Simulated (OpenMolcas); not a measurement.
# Pr³⁺ among point charges: CASSCF and CASPT2 levels and susceptibility

Aim: the splitting of the states of Pr³⁺ in the field of 8 point charges, its lowest levels with spin-orbit coupling and its magnetic susceptibility.

Method: state-averaged CASSCF and CASPT2, spin-orbit coupling by RASSI with atomic mean-field integrals. Code: OpenMolcas 26.06.

### Step 1. What is computed

```
Species                           : Pr³⁺ (praseodymium, Z = 59, 56 electrons)
Basis                             : ANO-RCC-VDZP [7s6p4d2f1g], 68 functions
Scalar Hamiltonian                : DKH2, point nucleus
Inactive shells                   : 1s 2s 2p 3s 3p 3d 4s 4p 4d 5s 5p
Active space                      : 2 electrons in 7 orbitals (4f)
Some configurations of this space : 4f²
Orbitals                          : optimised for the highest spin of each parity, averaged over all roots
```

Outer shells as boxes (Hund's rule):

4f2
```
4f [↑ ][↑ ][  ][  ][  ][  ][  ]
```

The ion sits among 8 point charges of -1 e arranged as a cube (Oh), 2.32 Å from the ion.

The work runs as a chain of OpenMolcas steps in one folder; each step below is one input file. Labels, J, g values, rates, χT and fits are worked out afterwards by a script from the matrices that RASSI stores. The input lists half of the charges; inversion (Group=XYZ) makes the rest.

### Step 2. One- and two-electron integrals

a.inp

```
&GATEWAY
Coord
1

Pr 0.0 0.0 0.0
Basis=ANO-RCC-VDZP
Group=XYZ
NoMove
AngMom=0.0 0.0 0.0
AMFI
XField
4 Angstrom 0
1.339453 1.339453 1.339453 -1.000000
1.339453 1.339453 -1.339453 -1.000000
1.339453 -1.339453 1.339453 -1.000000
1.339453 -1.339453 -1.339453 -1.000000
&SEWARD
```

Log:

```text
Basis set label: PR.ANO-RCC...7S6P4D2F1G.

      Electronic valence basis set:
      ------------------
      Associated Effective Charge  59.000000 au
      Associated Actual Charge     59.000000 au
      Nuclear Model: Point charge

      Shell  nPrim  nBasis  Cartesian Spherical Contaminant
         s      25       7        X
         p      22       6        X
         d      15       4                 X
         f      11       2                 X
         g       4       1                 X
                  Relativistic Douglas-Kroll-Hess integrals:
                    - DKH order of Hamiltonian: 2
                    - DKH order of Properties : 0
                  Atomic mean-field integrals
```

### Step 3. Reference wave functions, triplets of even parity, 21 roots

a.inp

```
&RASSCF
FileOrb=start.orb
Symmetry=1
Spin=3
nActEl=2 0 0
Inactive=15 12
Ras2=0 7
CIRoot=21 21 1
SDav=21
CIMx=300
Iter=120 100
PrWF=0.3
OrbListing=Nothing
MaxOrb=0
>>> COPY $Project.JobIph JOB001
```

start.orb holds the contracted functions of the basis, ordered by shell, or the orbitals of the step before.

Log:

```text
Wave function specifications:
      -----------------------------

      Number of closed shell electrons          54
      Number of electrons in active shells       2
      Max number of holes in RAS1 space          0
      Max nr of electrons in RAS3 space          0
      Number of inactive orbitals               27
      Number of active orbitals                  7
      Number of secondary orbitals              34
      Spin quantum number                      1.0
      State symmetry                             1
Orbital specifications:
      -----------------------

      Symmetry species                           1   2
                                                ag  au
      Frozen orbitals                            0   0
      Inactive orbitals                         15  12
      Active orbitals                            0   7
      RAS1 orbitals                              0   0
      RAS2 orbitals                              0   7
      RAS3 orbitals                              0   0
      Secondary orbitals                        21  13
      Deleted orbitals                           0   0
      Number of basis functions                 36  32
      Number of CSFs                            21
      Number of root(s) required                21
      Iter CI   SX   CI       RASSCF       Energy    max ROT     max BLB   max BLB  Level Ln srch  Step   QN
          iter iter root      energy       change     param      element    value   shift minimum  type update
 Nr of preliminary CI iterations:   1
      Total energies have been shifted. Add                -9000.00 au
        1   1    7    0  -233.87755518    0.00E+00  -7.76E-02   12  25 2 -1.80E-01*  0.40   0.00    SX    NO
        2   1    7    0  -233.92932971   -5.18E-02* -2.46E-02   14  27 1  5.19E-02*  0.59   0.00    SX    NO
        3   1    7    0  -233.93318721   -3.86E-03* -3.57E-03   12  22 2  1.35E-02*  0.55   0.00    SX    NO
        4   1    7    0  -233.93350279   -3.16E-04* -1.72E-03   12  22 2  3.96E-03*  0.56   0.00    SX    NO
        5   1    6    0  -233.93354147   -3.87E-05*  9.12E-04   12  22 2  2.05E-03*  0.56   1.31    QN   YES
        6   1    5    0  -233.93354910   -7.63E-06* -1.02E-04   12  16 2 -2.66E-04*  0.56   1.08    QN   YES
        7   1    4    0  -233.93354928   -1.79E-07* -4.49E-05   12  16 2 -1.25E-04*  0.56   1.44    LS   YES
        8   1    4    0  -233.93354930   -1.85E-08* -2.81E-05   12  22 2 -9.70E-05   0.56   1.00    QN   YES
        9   1    4    0  -233.93354932   -2.08E-08* -1.71E-05   12  22 2 -3.25E-05   0.56   1.47    QN   YES
       10   1    3    0  -233.93354933   -3.31E-09  -2.68E-06   11  24 2 -8.60E-06   0.56   1.09    QN   YES
      Convergence after 10 iterations
       11   1    3    0  -233.93354933   -1.56E-10  -2.68E-06   11  24 2 -2.98E-06   0.56   1.09    QN   YES
      Natural orbitals and occupation numbers for root  1
      sym 2:   0.362952   0.018925   0.018925   0.000000   0.618122   0.362952   0.618122
      Natural orbitals and occupation numbers for root  2
      sym 2:   0.618133   0.018877   0.362990   0.618133   0.018877   0.362990  -0.000000
      Natural orbitals and occupation numbers for root  3
      sym 2:   0.018907   0.018907   0.618138   0.618138   0.362955  -0.000000   0.362955
::    RASSCF root number  1 Total energy:  -9233.96170420
::    RASSCF root number  2 Total energy:  -9233.96170420
::    RASSCF root number  3 Total energy:  -9233.96170420
::    RASSCF root number  4 Total energy:  -9233.96159742
::    RASSCF root number  5 Total energy:  -9233.96159742
::    RASSCF root number  6 Total energy:  -9233.96018370
::    RASSCF root number  7 Total energy:  -9233.96018370
::    RASSCF root number  8 Total energy:  -9233.96018370
::    RASSCF root number  9 Total energy:  -9233.96000855
::    RASSCF root number 10 Total energy:  -9233.96000855
::    RASSCF root number 11 Total energy:  -9233.96000855
::    RASSCF root number 12 Total energy:  -9233.93469031
::    RASSCF root number 13 Total energy:  -9233.93355087
::    RASSCF root number 14 Total energy:  -9233.93355087
::    RASSCF root number 15 Total energy:  -9233.93355087
::    RASSCF root number 16 Total energy:  -9233.93309410
::    RASSCF root number 17 Total energy:  -9233.93309410
::    RASSCF root number 18 Total energy:  -9233.93309410
::    RASSCF root number 19 Total energy:  -9233.83367547
::    RASSCF root number 20 Total energy:  -9233.83367547
::    RASSCF root number 21 Total energy:  -9233.83367547
```

### Step 4. Reference wave functions, singlets of even parity, 28 roots

a.inp

```
&RASSCF
FileOrb=start.orb
Symmetry=1
Spin=1
nActEl=2 0 0
Inactive=15 12
Ras2=0 7
CIRoot=28 28 1
SDav=28
CIMx=300
Iter=120 100
PrWF=0.3
OrbListing=Nothing
MaxOrb=0
CIOnly
>>> COPY $Project.JobIph JOB002
```

Log:

```text
Wave function specifications:
      -----------------------------

      Number of closed shell electrons          54
      Number of electrons in active shells       2
      Max number of holes in RAS1 space          0
      Max nr of electrons in RAS3 space          0
      Number of inactive orbitals               27
      Number of active orbitals                  7
      Number of secondary orbitals              34
      Spin quantum number                      0.0
      State symmetry                             1
Orbital specifications:
      -----------------------

      Symmetry species                           1   2
                                                ag  au
      Frozen orbitals                            0   0
      Inactive orbitals                         15  12
      Active orbitals                            0   7
      RAS1 orbitals                              0   0
      RAS2 orbitals                              0   7
      RAS3 orbitals                              0   0
      Secondary orbitals                        21  13
      Deleted orbitals                           0   0
      Number of basis functions                 36  32
      Number of CSFs                            28
      Number of root(s) required                28
      Iter CI   SX   CI       RASSCF       Energy    max ROT     max BLB   max BLB  Level Ln srch  Step   QN
          iter iter root      energy       change     param      element    value   shift minimum  type update
 Nr of preliminary CI iterations:   1
        1   1    0    0 -9233.86951934    0.00E+00   0.00E+00   16  29 2 -4.92E-03*  0.00   0.00    SX    NO
      Natural orbitals and occupation numbers for root  1
      sym 2:   0.005638   0.000765   0.185051   0.008331   0.799566   0.254328   0.746322
      Natural orbitals and occupation numbers for root  2
      sym 2:   0.007346   0.006608   0.208625   0.000057   0.782182   0.227471   0.767709
      Natural orbitals and occupation numbers for root  3
      sym 2:   0.812473   0.148824   0.032770   0.816213   0.155221   0.000002   0.034498
::    RASSCF root number  1 Total energy:  -9233.93055056
::    RASSCF root number  2 Total energy:  -9233.93055056
::    RASSCF root number  3 Total energy:  -9233.93055056
::    RASSCF root number  4 Total energy:  -9233.93015344
::    RASSCF root number  5 Total energy:  -9233.93015344
::    RASSCF root number  6 Total energy:  -9233.92934199
::    RASSCF root number  7 Total energy:  -9233.92934199
::    RASSCF root number  8 Total energy:  -9233.92934199
::    RASSCF root number  9 Total energy:  -9233.92822689
::    RASSCF root number 10 Total energy:  -9233.86603023
::    RASSCF root number 11 Total energy:  -9233.86603023
::    RASSCF root number 12 Total energy:  -9233.86403259
::    RASSCF root number 13 Total energy:  -9233.86403259
::    RASSCF root number 14 Total energy:  -9233.86403259
::    RASSCF root number 15 Total energy:  -9233.84567742
::    RASSCF root number 16 Total energy:  -9233.84567742
::    RASSCF root number 17 Total energy:  -9233.84558970
::    RASSCF root number 18 Total energy:  -9233.84558970
::    RASSCF root number 19 Total energy:  -9233.84558970
::    RASSCF root number 20 Total energy:  -9233.84537795
::    RASSCF root number 21 Total energy:  -9233.84357312
::    RASSCF root number 22 Total energy:  -9233.84357312
::    RASSCF root number 23 Total energy:  -9233.84357312
::    RASSCF root number 24 Total energy:  -9233.84323995
::    RASSCF root number 25 Total energy:  -9233.84323995
::    RASSCF root number 26 Total energy:  -9233.84323995
::    RASSCF root number 27 Total energy:  -9233.84283683
::    RASSCF root number 28 Total energy:  -9233.67739403
```

CIOnly: the orbitals of an earlier block are kept, and only the CI is solved.

[end of part 1 of 2]

Of two timed runs behind this, the shorter took 7.7 s of wall time and the longer 9.5 s, on one thread (processor not recorded).
